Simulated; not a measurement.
# BaTe: a listed cell, distorted in several ways

How do energy, forces, pressure and gap of BaTe change under random distortions, swapped elements, distortions that keep the symmetry? Each case is one self-consistent run.

Method: DFT PBE, scalar-relativistic, plane waves, PAW.

## (1) Starting point

The structure is cubic, space group Pm-3m (No. 221). The conventional cell has a = 4.262 Å, b = 4.262 Å, c = 4.262 Å, α = 90.00°, β = 90.00°, γ = 90.00°. Around Ba (site symmetry m-3m) lie 8 Te at 3.69 Å. Around Te (site symmetry m-3m) lie 8 Ba at 3.69 Å.

Structure file:

```cif
data_structure
_symmetry_space_group_name_H-M 'Pm-3m'
_symmetry_Int_Tables_number 221
_cell_length_a 4.2625
_cell_length_b 4.2625
_cell_length_c 4.2625
_cell_angle_alpha 90.000
_cell_angle_beta 90.000
_cell_angle_gamma 90.000
_cell_volume 77.44
loop_
_atom_site_label
_atom_site_type_symbol
_atom_site_symmetry_multiplicity
_atom_site_Wyckoff_symbol
_atom_site_fract_x
_atom_site_fract_y
_atom_site_fract_z
_atom_site_occupancy
Ba1 Ba 1 a 0.00000 0.00000 0.00000 1
Te1 Te 1 b 0.50000 0.50000 0.50000 1
```

The structure comes from the Materials Project (structure only).

## (2) A distortion that keeps the symmetry

Against the listed cell: strain xx, yy, zz, yz, xz, xy = +1.9, +1.9, +1.9, +0.0, +0.0, +0.0 %.

input.yaml reads:

```yaml
crystal:
  lattice:
    - [4.3437512266, 0.0, 0.0]
    - [0.0, 4.3437512266, 0.0]
    - [0.0, 0.0, 4.3437512266]
  atoms:
    - { symbol: Ba, position: [0.0, 0.0, 0.0] }
    - { symbol: Te, position: [0.5, 0.5, 0.5] }
basis:
  ecutwfc: 420
kpoints:
  mp_grid: { grid: [6, 6, 6] }
hamiltonian:
  xc: pbe
scf:
  occupations: { method: gaussian, width: 0.02 }
output:
  forces: true
  stress: true
  eigenvalues: true
```

Launch:

```bash
$ dft run input.yaml --threads 1 --pin off --max-ram 1331MiB --backend cpu --events-out ev --progress --plain --runs-dir out
```

The program printed:

```text
Warning: RAYON_NUM_THREADS=1 ignored (pool sized by the plan → 1); use --threads N
Engine: dft, x86_64-unknown-linux-gnu
Pseudopotentials: kind: paw
Pseudopotential: Ba, paw, valence charge 10, recommended cutoff 420 eV (normal), Ba.paw
Pseudopotential: Te, paw, valence charge 16, recommended cutoff 420 eV (normal), Te.paw
Functional definition: PBE
  parameter kappa = 0.804
  parameter beta = 0.06672455060314922
  exchange = pbe_x(kappa = kappa, mu = beta*pi^2/3)
  correlation = pbe_c(beta = beta)
Crystal: 2 atoms, lattice volume = 81.959 Å³
Basis set: ecut = 420 eV, 1575 PW (Γ), exchange–correlation on 60×60×60 points (8 copies of the dense FFT grid, shifted against one another)
Bands: 17, of which v1, the nominal top of the filled ones, is band 13 counted from 1 (12 counted from 0)
Symmetry: 48 space group operations
Space group: Pm-3m (ITA 221), of the structure as read, at distance tolerance 4.3e-5 Å
k-points: 20 of 216
Non-local potential: Ba, projectors of the file, l = 0: 3, l = 1: 2, l = 2: 2, l = 3: 2
Non-local potential: Te, projectors of the file, l = 0: 2, l = 1: 2, l = 2: 2, l = 3: 2
PAW form: soft (Blöchl's): semilocal exchange-correlation on the pseudo side does not see the compensation charge
PAW one-centre angular grid: Ba, 194 points (default); XC on 64 Gauss nodes
PAW one-centre angular grid: Te, 590 points (default); XC on 64 Gauss nodes
Initial density: superposition of atomic densities (neutral atoms: chi_scale 0, normalization atom), corrected by the library's trained network
Initial wavefunctions: pseudopotential atomic-orbital guess
Functional: x = pbe(κ = 0.804, μ = 0.2195149727645171), c = pbe(β = 0.06672455060314922)
SCF iter   1: F=—  HF=-12932.770056 eV  |F-HF|=—  |Δ(HF+E_count)|=         —  Δρ=1.05e-3  dr2=4.79e-4  ethr=1.77e-3  ⟨swp⟩=9.8  Hψ=2277  notcnv=0
preconditioner: auto → Resta (q_TF=auto, 2.253 Å⁻¹)  ε∞=3.0  [insulator: Δε(μ)=0.993 eV  Ē_g=10.946 eV  σ=0.020 eV  W_gap=1.00  n_scr=18 (ndim 8)  ℏωp=15.3 eV  f_vac=0.000  D(μ)=0.00/eV (n_scr^D=0)  ε∞_Penn≈3.0]
SCF iter   2: F=—  HF=-12932.771804 eV  |F-HF|=—  |Δ(HF+E_count)|=   1.75e-3  Δρ=6.82e-4  dr2=3.67e-4  ethr=1.84e-6  ⟨swp⟩=3.1  Hψ=948  notcnv=0
SCF iter   3: F=—  HF=-12932.772502 eV  |F-HF|=—  |Δ(HF+E_count)|=   6.98e-4  Δρ=3.01e-4  dr2=5.37e-5  ethr=1.41e-6  ⟨swp⟩=2.0  Hψ=475  notcnv=0
SCF iter   4: F=—  HF=-12932.772668 eV  |F-HF|=—  |Δ(HF+E_count)|=   1.65e-4  Δρ=1.01e-4  dr2=7.52e-6  ethr=2.07e-7  ⟨swp⟩=2.0  Hψ=477  notcnv=0
SCF iter   5: F=—  HF=-12932.772687 eV  |F-HF|=—  |Δ(HF+E_count)|=   1.90e-5  Δρ=4.34e-5  dr2=3.61e-6  ethr=2.89e-8  ⟨swp⟩=2.0  Hψ=471  notcnv=0
SCF iter   6: F=—  HF=-12932.772686 eV  |F-HF|=—  |Δ(HF+E_count)|=   4.83e-7  Δρ=1.39e-5  dr2=4.48e-7  ethr=1.39e-8  ⟨swp⟩=2.1  Hψ=422  notcnv=0
SCF iter   7: F=-12932.772686 eV  HF=-12932.772686 eV  |F-HF|=1.30e-8  |Δ(HF+E_count)|=   1.45e-7  Δρ=2.53e-6  dr2=1.52e-8  ethr=3.85e-10  ⟨swp⟩=3.1  Hψ=1471  notcnv=0
SCF 1 converged in 7 iterations: F = -12932.772686 eV  dr2 = 1.52e-8
SCF converged after 7 iterations
Free energy (F): -12932.772686 eV
Harris-Foulkes:  -12932.772686 eV  (|F-HF|=1.30e-8)
Internal energy: -12932.772686 eV  (E = F + TS)
E sigma→0 (E₀):  -12932.772686 eV
Fermi energy:    8.197940 eV
--- Per-component energies (eV) ---
  E_band       = -318.694599
  E_kinetic    = 347.755594
  E_local      = -1736.619210  (includes V_loc(G=0)·N_el)
  E_nonlocal   = -253.243061
  E_hartree    = 990.082053
  E_xc         = -292.528140
  E_vxc        = -239.991040  (∫ρ·V_xc dr)
  E_paw        = -9888.652727  (= ΣΔE_a)
  E_vpaw       = -416.755489  (= ΣTr[D̂ρ^β])
  E_aug_tail   = -0.000171  (compensation charges beyond the density's cutoff)
  E_ewald      = -2099.567025
  E_smearing   = -0.000000  (= −TS)
  E_closure    = -0.000000  (closes the sum)
  Σ components = -12932.772686   (vs F -12932.772686, Δ=0.00e0)
--- Forces (eV/Å), atoms counted from 1 ---
  atom   1  Ba    -0.00000000    -0.00000000     0.00000000
  atom   2  Te     0.00000000     0.00000000     0.00000000
  max |Σ_I F_I| component: 7.95e-30 eV/Å
--- Stress (GPa, compression-positive) ---
       -1.897359      -0.000000       0.000000
       -0.000000      -1.897359      -0.000000
        0.000000      -0.000000      -1.897359
  P = ⅓ Tr σ = -1.8974 GPa (-18.974 kbar)
--- Band table (eV; the first three rows and the last of 20) ---
  k-point 0: bands = ["-27.7484", "-27.7484", "-27.7484", "-27.7452", "-27.7452", "-20.4198", "-5.4587", "-5.4587", "-5.4587", "-2.4371", "7.3568", "7.3568", "7.3568", "8.6929", "8.6929", "9.8423", "12.1897"]
  k-point 1: bands = ["-27.7484", "-27.7484", "-27.7484", "-27.7452", "-27.7449", "-20.4148", "-5.5778", "-5.4488", "-5.4488", "-2.2869", "6.2820", "7.2607", "7.2607", "8.8345", "9.4202", "10.8314", "12.2451"]
  k-point 2: bands = ["-27.7486", "-27.7486", "-27.7483", "-27.7452", "-27.7443", "-20.4049", "-5.7939", "-5.4288", "-5.4288", "-1.9877", "5.0679", "7.0697", "7.0697", "9.1895", "10.8675", "12.2141", "12.4451"]
  k-point 19: bands = ["-27.7489", "-27.7489", "-27.7489", "-27.7433", "-27.7433", "-20.3628", "-5.6823", "-5.6823", "-5.6823", "-1.6288", "5.0991", "5.0991", "5.0991", "12.2660", "12.2660", "12.2660", "13.6896"]
```

It took 4.7 s on 1 thread of an x86-64 CPU, shared host; peak memory 0.36 GiB.

## (3) Changing settings: occupations.method tetrahedron, width left out

Changes to input.yaml since step 2:

```diff
@@ -15,6 +15,6 @@
 scf:
-  occupations: { method: gaussian, width: 0.02 }
+  occupations: { method: tetrahedron }
 output:
   forces: true
+  eigenvalues: true
   stress: true
-  eigenvalues: true
```

Launch:

```bash
$ dft run input.yaml --threads 1 --pin off --max-ram 1331MiB --backend cpu --events-out ev --progress --plain --runs-dir out
```

The program printed:

```text
Warning: output.forces, output.stress, relax.cell or npt_langevin: where a Kohn–Sham band that disperses or a degenerate level is filled in part under the method tetrahedron, the forces or the stress that this run publishes need not agree with its energy (scf.occupations.method in the input reference, under Limitations); prefer a smearing scheme for the forces or the stress
Warning: RAYON_NUM_THREADS=1 ignored (pool sized by the plan → 1); use --threads N
[... 9 set-up lines as earlier in the session ...]
Crystal: 2 atoms, lattice volume = 81.959 Å³
Basis set: ecut = 420 eV, 1575 PW (Γ), exchange–correlation on 60×60×60 points (8 copies of the dense FFT grid, shifted against one another)
Bands: 17, of which v1, the nominal top of the filled ones, is band 13 counted from 1 (12 counted from 0)
[... 2 set-up lines as earlier in the session ...]
k-points: 20 of 216
[... 8 set-up lines as earlier in the session ...]
SCF iter   1: F=—  HF=-12932.770056 eV  |F-HF|=—  |Δ(HF+E_count)|=         —  Δρ=1.05e-3  dr2=4.79e-4  ethr=1.77e-3  ⟨swp⟩=9.8  Hψ=2281  notcnv=0
preconditioner: auto → Resta (q_TF=auto, 2.253 Å⁻¹)  ε∞=3.0  [insulator: Δε(μ)=0.993 eV  Ē_g=10.946 eV  n_scr=18 (ndim 8)  ℏωp=15.3 eV  f_vac=0.000  ε∞_Penn≈3.0]
SCF iter   2: F=—  HF=-12932.771804 eV  |F-HF|=—  |Δ(HF+E_count)|=   1.75e-3  Δρ=6.82e-4  dr2=3.67e-4  ethr=1.84e-6  ⟨swp⟩=3.9  Hψ=1008  notcnv=0
SCF iter   3: F=—  HF=-12932.772502 eV  |F-HF|=—  |Δ(HF+E_count)|=   6.97e-4  Δρ=3.01e-4  dr2=5.37e-5  ethr=1.41e-6  ⟨swp⟩=3.0  Hψ=551  notcnv=0
SCF iter   4: F=—  HF=-12932.772668 eV  |F-HF|=—  |Δ(HF+E_count)|=   1.66e-4  Δρ=1.01e-4  dr2=7.53e-6  ethr=2.07e-7  ⟨swp⟩=3.0  Hψ=629  notcnv=0
SCF iter   5: F=—  HF=-12932.772687 eV  |F-HF|=—  |Δ(HF+E_count)|=   1.93e-5  Δρ=4.34e-5  dr2=3.61e-6  ethr=2.90e-8  ⟨swp⟩=2.8  Hψ=570  notcnv=0
SCF iter   6: F=—  HF=-12932.772686 eV  |F-HF|=—  |Δ(HF+E_count)|=   4.69e-7  Δρ=1.40e-5  dr2=4.52e-7  ethr=1.39e-8  ⟨swp⟩=3.0  Hψ=537  notcnv=0
SCF iter   7: F=-12932.772686 eV  HF=-12932.772686 eV  |F-HF|=1.29e-8  |Δ(HF+E_count)|=   1.46e-7  Δρ=2.53e-6  dr2=1.51e-8  ethr=3.85e-10  ⟨swp⟩=3.1  Hψ=1626  notcnv=0
SCF 1 converged in 7 iterations: F = -12932.772686 eV  dr2 = 1.51e-8
SCF converged after 7 iterations
Stability not checked: this state was not tested for a lower state beside it, because cold or Methfessel-Paxton smearing, or corrected tetrahedra, fill the levels in a way that the test cannot read (fill_not_monotonic; see scf.lower_state_search)
Free energy (F): -12932.772686 eV
Harris-Foulkes:  -12932.772686 eV  (|F-HF|=1.29e-8)
Internal energy: -12932.772686 eV  (E = F + TS)
E sigma→0 (E₀):  -12932.772686 eV
Fermi energy:    7.702797 eV
--- Per-component energies (eV) ---
  E_band       = -318.694589
  E_kinetic    = 347.755596
  E_local      = -1736.619198  (includes V_loc(G=0)·N_el)
  E_nonlocal   = -253.243060
  E_hartree    = 990.082039
  E_xc         = -292.528140
  E_vxc        = -239.991040  (∫ρ·V_xc dr)
  E_paw        = -9888.652726  (= ΣΔE_a)
  E_vpaw       = -416.755487  (= ΣTr[D̂ρ^β])
  E_aug_tail   = -0.000171  (compensation charges beyond the density's cutoff)
  E_ewald      = -2099.567025
  E_smearing   = -0.000000  (= −TS)
  E_closure    = 0.000000  (closes the sum)
  Σ components = -12932.772686   (vs F -12932.772686, Δ=0.00e0)
--- Forces (eV/Å), atoms counted from 1 ---
  atom   1  Ba    -0.00000000    -0.00000000    -0.00000000
  atom   2  Te     0.00000000     0.00000000     0.00000000
  max |Σ_I F_I| component: 2.34e-29 eV/Å
--- Stress (GPa, compression-positive) ---
       -1.897359       0.000000       0.000000
        0.000000      -1.897359       0.000000
        0.000000       0.000000      -1.897359
  P = ⅓ Tr σ = -1.8974 GPa (-18.974 kbar)
--- Band table (eV; the first three rows and the last of 20) ---
  k-point 0: bands = ["-27.7484", "-27.7484", "-27.7484", "-27.7452", "-27.7452", "-20.4198", "-5.4587", "-5.4587", "-5.4587", "-2.4371", "7.3568", "7.3568", "7.3568", "8.6929", "8.6929", "9.8423", "12.1897"]
  k-point 1: bands = ["-27.7484", "-27.7484", "-27.7484", "-27.7452", "-27.7449", "-20.4148", "-5.5778", "-5.4488", "-5.4488", "-2.2869", "6.2820", "7.2607", "7.2607", "8.8345", "9.4202", "10.8314", "12.2451"]
  k-point 2: bands = ["-27.7486", "-27.7486", "-27.7483", "-27.7452", "-27.7443", "-20.4049", "-5.7939", "-5.4288", "-5.4288", "-1.9877", "5.0679", "7.0697", "7.0697", "9.1895", "10.8675", "12.2141", "12.4451"]
  k-point 19: bands = ["-27.7489", "-27.7489", "-27.7489", "-27.7433", "-27.7433", "-20.3628", "-5.6823", "-5.6823", "-5.6823", "-1.6288", "5.0991", "5.0991", "5.0991", "12.2660", "12.2660", "12.2660", "13.6896"]
```

It took 3.9 s on 1 thread of an x86-64 CPU, shared host; peak memory 0.36 GiB.

```
    run     ending       energy change  pressure (GPa)  gap (eV)  force (eV/Å)  cycles   time
 step 2  converged                   0            -1.9      0.99          0.00       7  4.7 s
variant  converged  0.0 meV/atom (σ→0)            -1.9      0.99          0.00       7  3.9 s
```

The changed input (smearing) leaves the energy the same to the digits printed.

## (4) A distortion that keeps the symmetry

The change: strain xx, yy, zz, yz, xz, xy = +0.3, +0.3, +0.3, +0.0, +0.0, +0.0 %.

Changes to input.yaml since step 2:

```diff
@@ -2,5 +2,5 @@
   lattice:
-    - [4.3437512266, 0.0, 0.0]
-    - [0.0, 4.3437512266, 0.0]
-    - [0.0, 0.0, 4.3437512266]
+    - [4.2749550254, 0.0, 0.0]
+    - [0.0, 4.2749550254, 0.0]
+    - [0.0, 0.0, 4.2749550254]
   atoms:
```

Launch:

```bash
$ dft run input.yaml --threads 1 --pin off --max-ram 1331MiB --backend cpu --events-out ev --progress --plain --runs-dir out
```

The program printed:

```text
Warning: RAYON_NUM_THREADS=1 ignored (pool sized by the plan → 1); use --threads N
[... 9 set-up lines as earlier in the session ...]
Crystal: 2 atoms, lattice volume = 78.126 Å³
Basis set: ecut = 420 eV, 1551 PW (Γ), exchange–correlation on 60×60×60 points (8 copies of the dense FFT grid, shifted against one another)
Bands: 17, of which v1, the nominal top of the filled ones, is band 13 counted from 1 (12 counted from 0)
[... 2 set-up lines as earlier in the session ...]
k-points: 20 of 216
[... 8 set-up lines as earlier in the session ...]
SCF iter   1: F=—  HF=-12932.801334 eV  |F-HF|=—  |Δ(HF+E_count)|=         —  Δρ=1.13e-3  dr2=7.76e-4  ethr=1.77e-3  ⟨swp⟩=9.8  Hψ=2276  notcnv=0
preconditioner: auto → Resta (q_TF=auto, 2.271 Å⁻¹)  ε∞=3.0  [insulator: Δε(μ)=0.912 eV  Ē_g=11.034 eV  σ=0.020 eV  W_gap=1.00  n_scr=18 (ndim 8)  ℏωp=15.7 eV  f_vac=0.000  D(μ)=0.00/eV (n_scr^D=0)  ε∞_Penn≈3.0]
SCF iter   2: F=—  HF=-12932.802920 eV  |F-HF|=—  |Δ(HF+E_count)|=   1.59e-3  Δρ=6.96e-4  dr2=2.91e-4  ethr=2.99e-6  ⟨swp⟩=2.8  Hψ=880  notcnv=0
SCF iter   3: F=—  HF=-12932.803550 eV  |F-HF|=—  |Δ(HF+E_count)|=   6.30e-4  Δρ=3.57e-4  dr2=7.40e-5  ethr=1.12e-6  ⟨swp⟩=2.0  Hψ=450  notcnv=0
SCF iter   4: F=—  HF=-12932.803782 eV  |F-HF|=—  |Δ(HF+E_count)|=   2.32e-4  Δρ=4.75e-5  dr2=2.10e-6  ethr=2.85e-7  ⟨swp⟩=2.0  Hψ=545  notcnv=0
SCF iter   5: F=—  HF=-12932.803782 eV  |F-HF|=—  |Δ(HF+E_count)|=   5.23e-7  Δρ=1.12e-5  dr2=1.40e-7  ethr=8.09e-9  ⟨swp⟩=2.5  Hψ=511  notcnv=0
SCF iter   6: F=-12932.803782 eV  HF=-12932.803782 eV  |F-HF|=5.11e-10  |Δ(HF+E_count)|=   1.42e-8  Δρ=1.36e-6  dr2=2.49e-9  ethr=3.85e-10  ⟨swp⟩=6.1  Hψ=1632  notcnv=0
SCF 1 converged in 6 iterations: F = -12932.803782 eV  dr2 = 2.49e-9
SCF converged after 6 iterations
Free energy (F): -12932.803782 eV
Harris-Foulkes:  -12932.803782 eV  (|F-HF|=5.11e-10)
Internal energy: -12932.803782 eV  (E = F + TS)
E sigma→0 (E₀):  -12932.803782 eV
Fermi energy:    8.706638 eV
--- Per-component energies (eV) ---
  E_band       = -304.669079
  E_kinetic    = 348.846064
  E_local      = -1683.966689  (includes V_loc(G=0)·N_el)
  E_nonlocal   = -253.099061
  E_hartree    = 970.528707
  E_xc         = -293.048358
  E_vxc        = -240.704747  (∫ρ·V_xc dr)
  E_paw        = -9888.709212  (= ΣΔE_a)
  E_vpaw       = -416.800070  (= ΣTr[D̂ρ^β])
  E_aug_tail   = -0.000195  (compensation charges beyond the density's cutoff)
  E_ewald      = -2133.355038
  E_smearing   = -0.000000  (= −TS)
  E_closure    = 0.000000  (closes the sum)
  Σ components = -12932.803782   (vs F -12932.803782, Δ=0.00e0)
--- Forces (eV/Å), atoms counted from 1 ---
  atom   1  Ba    -0.00000000     0.00000000     0.00000000
  atom   2  Te     0.00000000    -0.00000000     0.00000000
  max |Σ_I F_I| component: 2.77e-29 eV/Å
--- Stress (GPa, compression-positive) ---
       -0.646985       0.000000       0.000000
        0.000000      -0.646985       0.000000
        0.000000       0.000000      -0.646985
  P = ⅓ Tr σ = -0.6470 GPa (-6.470 kbar)
--- Band table (eV; the first three rows and the last of 20) ---
  k-point 0: bands = ["-27.2349", "-27.2349", "-27.2349", "-27.2315", "-27.2315", "-19.7669", "-4.8038", "-4.8038", "-4.8038", "-2.0233", "7.9104", "7.9104", "7.9104", "9.1567", "9.1567", "10.6509", "12.8666"]
  k-point 1: bands = ["-27.2350", "-27.2350", "-27.2349", "-27.2314", "-27.2310", "-19.7607", "-4.9527", "-4.7917", "-4.7917", "-1.8420", "6.7769", "7.7990", "7.7990", "9.3060", "9.9564", "11.6534", "12.9214"]
  k-point 2: bands = ["-27.2352", "-27.2352", "-27.2349", "-27.2314", "-27.2302", "-19.7482", "-5.2155", "-4.7673", "-4.7673", "-1.4881", "5.4939", "7.5788", "7.5788", "9.6837", "11.5063", "13.0560", "13.1409"]
  k-point 19: bands = ["-27.2357", "-27.2357", "-27.2357", "-27.2290", "-27.2290", "-19.6958", "-5.0637", "-5.0637", "-5.0637", "-1.1229", "5.4727", "5.4727", "5.4727", "12.9750", "12.9750", "12.9750", "14.5449"]
```

Wall time 5.3 s (1 thread of an x86-64 CPU, shared host); peak memory 0.36 GiB.

## (5) Changing settings: ecutwfc 600 eV

Changes to input.yaml since step 4:

```diff
@@ -9,3 +9,3 @@
 basis:
-  ecutwfc: 420
+  ecutwfc: "600 eV"
 kpoints:
@@ -18,3 +18,3 @@
   forces: true
+  eigenvalues: true
   stress: true
-  eigenvalues: true
```

Launch:

```bash
$ dft run input.yaml --threads 1 --pin off --max-ram 1331MiB --backend cpu --events-out ev --progress --plain --runs-dir out
```

The program printed:

```text
Warning: RAYON_NUM_THREADS=1 ignored (pool sized by the plan → 1); use --threads N
[... 9 set-up lines as earlier in the session ...]
Crystal: 2 atoms, lattice volume = 78.126 Å³
Basis set: ecut = 600 eV, 2553 PW (Γ), exchange–correlation on 72×72×72 points (8 copies of the dense FFT grid, shifted against one another)
Bands: 17, of which v1, the nominal top of the filled ones, is band 13 counted from 1 (12 counted from 0)
[... 2 set-up lines as earlier in the session ...]
k-points: 20 of 216
[... 8 set-up lines as earlier in the session ...]
SCF iter   1: F=—  HF=-12932.802238 eV  |F-HF|=—  |Δ(HF+E_count)|=         —  Δρ=1.16e-3  dr2=7.52e-4  ethr=1.77e-3  ⟨swp⟩=10.3  Hψ=2356  notcnv=0
preconditioner: auto → Resta (q_TF=auto, 2.271 Å⁻¹)  ε∞=3.0  [insulator: Δε(μ)=0.912 eV  Ē_g=11.034 eV  σ=0.020 eV  W_gap=1.00  n_scr=18 (ndim 8)  ℏωp=15.7 eV  f_vac=0.000  D(μ)=0.00/eV (n_scr^D=0)  ε∞_Penn≈3.0]
SCF iter   2: F=—  HF=-12932.803848 eV  |F-HF|=—  |Δ(HF+E_count)|=   1.61e-3  Δρ=7.04e-4  dr2=2.72e-4  ethr=2.89e-6  ⟨swp⟩=2.9  Hψ=869  notcnv=0
SCF iter   3: F=—  HF=-12932.804485 eV  |F-HF|=—  |Δ(HF+E_count)|=   6.37e-4  Δρ=3.45e-4  dr2=6.59e-5  ethr=1.05e-6  ⟨swp⟩=2.1  Hψ=476  notcnv=0
SCF iter   4: F=—  HF=-12932.804692 eV  |F-HF|=—  |Δ(HF+E_count)|=   2.07e-4  Δρ=1.08e-4  dr2=6.39e-6  ethr=2.53e-7  ⟨swp⟩=2.0  Hψ=477  notcnv=0
SCF iter   5: F=—  HF=-12932.804714 eV  |F-HF|=—  |Δ(HF+E_count)|=   2.17e-5  Δρ=2.09e-5  dr2=4.97e-7  ethr=2.46e-8  ⟨swp⟩=2.0  Hψ=480  notcnv=0
SCF iter   6: F=-12932.804714 eV  HF=-12932.804714 eV  |F-HF|=2.32e-8  |Δ(HF+E_count)|=   3.87e-7  Δρ=3.72e-6  dr2=2.70e-8  ethr=3.85e-10  ⟨swp⟩=7.0  Hψ=1711  notcnv=0
SCF 1 converged in 6 iterations: F = -12932.804714 eV  dr2 = 2.70e-8
SCF converged after 6 iterations
Free energy (F): -12932.804714 eV
Harris-Foulkes:  -12932.804714 eV  (|F-HF|=2.32e-8)
Internal energy: -12932.804714 eV  (E = F + TS)
E sigma→0 (E₀):  -12932.804714 eV
Fermi energy:    8.706527 eV
--- Per-component energies (eV) ---
  E_band       = -304.691611
  E_kinetic    = 348.880566
  E_local      = -1683.980224  (includes V_loc(G=0)·N_el)
  E_nonlocal   = -253.116052
  E_hartree    = 970.535691
  E_xc         = -293.053145
  E_vxc        = -240.709948  (∫ρ·V_xc dr)
  E_paw        = -9888.716563  (= ΣΔE_a)
  E_vpaw       = -416.830246  (= ΣTr[D̂ρ^β])
  E_aug_tail   = 0.000050  (compensation charges beyond the density's cutoff)
  E_ewald      = -2133.355038
  E_smearing   = -0.000000  (= −TS)
  E_closure    = 0.000000  (closes the sum)
  Σ components = -12932.804714   (vs F -12932.804714, Δ=0.00e0)
--- Forces (eV/Å), atoms counted from 1 ---
  atom   1  Ba    -0.00000000     0.00000000     0.00000000
  atom   2  Te     0.00000000     0.00000000     0.00000000
  max |Σ_I F_I| component: 2.89e-30 eV/Å
--- Stress (GPa, compression-positive) ---
       -0.646684       0.000000       0.000000
        0.000000      -0.646684       0.000000
        0.000000       0.000000      -0.646684
  P = ⅓ Tr σ = -0.6467 GPa (-6.467 kbar)
--- Band table (eV; the first three rows and the last of 20) ---
  k-point 0: bands = ["-27.2371", "-27.2371", "-27.2371", "-27.2336", "-27.2336", "-19.7669", "-4.8038", "-4.8038", "-4.8038", "-2.0235", "7.9103", "7.9103", "7.9103", "9.1565", "9.1565", "10.6507", "12.8665"]
  k-point 1: bands = ["-27.2372", "-27.2372", "-27.2371", "-27.2336", "-27.2332", "-19.7607", "-4.9527", "-4.7917", "-4.7917", "-1.8422", "6.7768", "7.7989", "7.7989", "9.3059", "9.9563", "11.6532", "12.9214"]
  k-point 2: bands = ["-27.2374", "-27.2374", "-27.2371", "-27.2336", "-27.2324", "-19.7482", "-5.2155", "-4.7673", "-4.7673", "-1.4883", "5.4938", "7.5787", "7.5787", "9.6836", "11.5062", "13.0558", "13.1410"]
  k-point 19: bands = ["-27.2379", "-27.2379", "-27.2379", "-27.2311", "-27.2311", "-19.6958", "-5.0637", "-5.0637", "-5.0637", "-1.1231", "5.4726", "5.4726", "5.4726", "12.9747", "12.9747", "12.9747", "14.5448"]
```

Wall time 6 s (1 thread of an x86-64 CPU, shared host); peak memory 0.4 GiB.

```
    run     ending  energy change  pressure (GPa)  gap (eV)  force (eV/Å)  cycles   time
 step 4  converged              0            -0.6      0.90          0.00       6  5.3 s
variant  converged  -0.5 meV/atom            -0.6      0.90          0.00       6    6 s
```

Changing the cutoff leaves the energy as it was (-0.5 meV/atom).

[end of part 1 of 2]
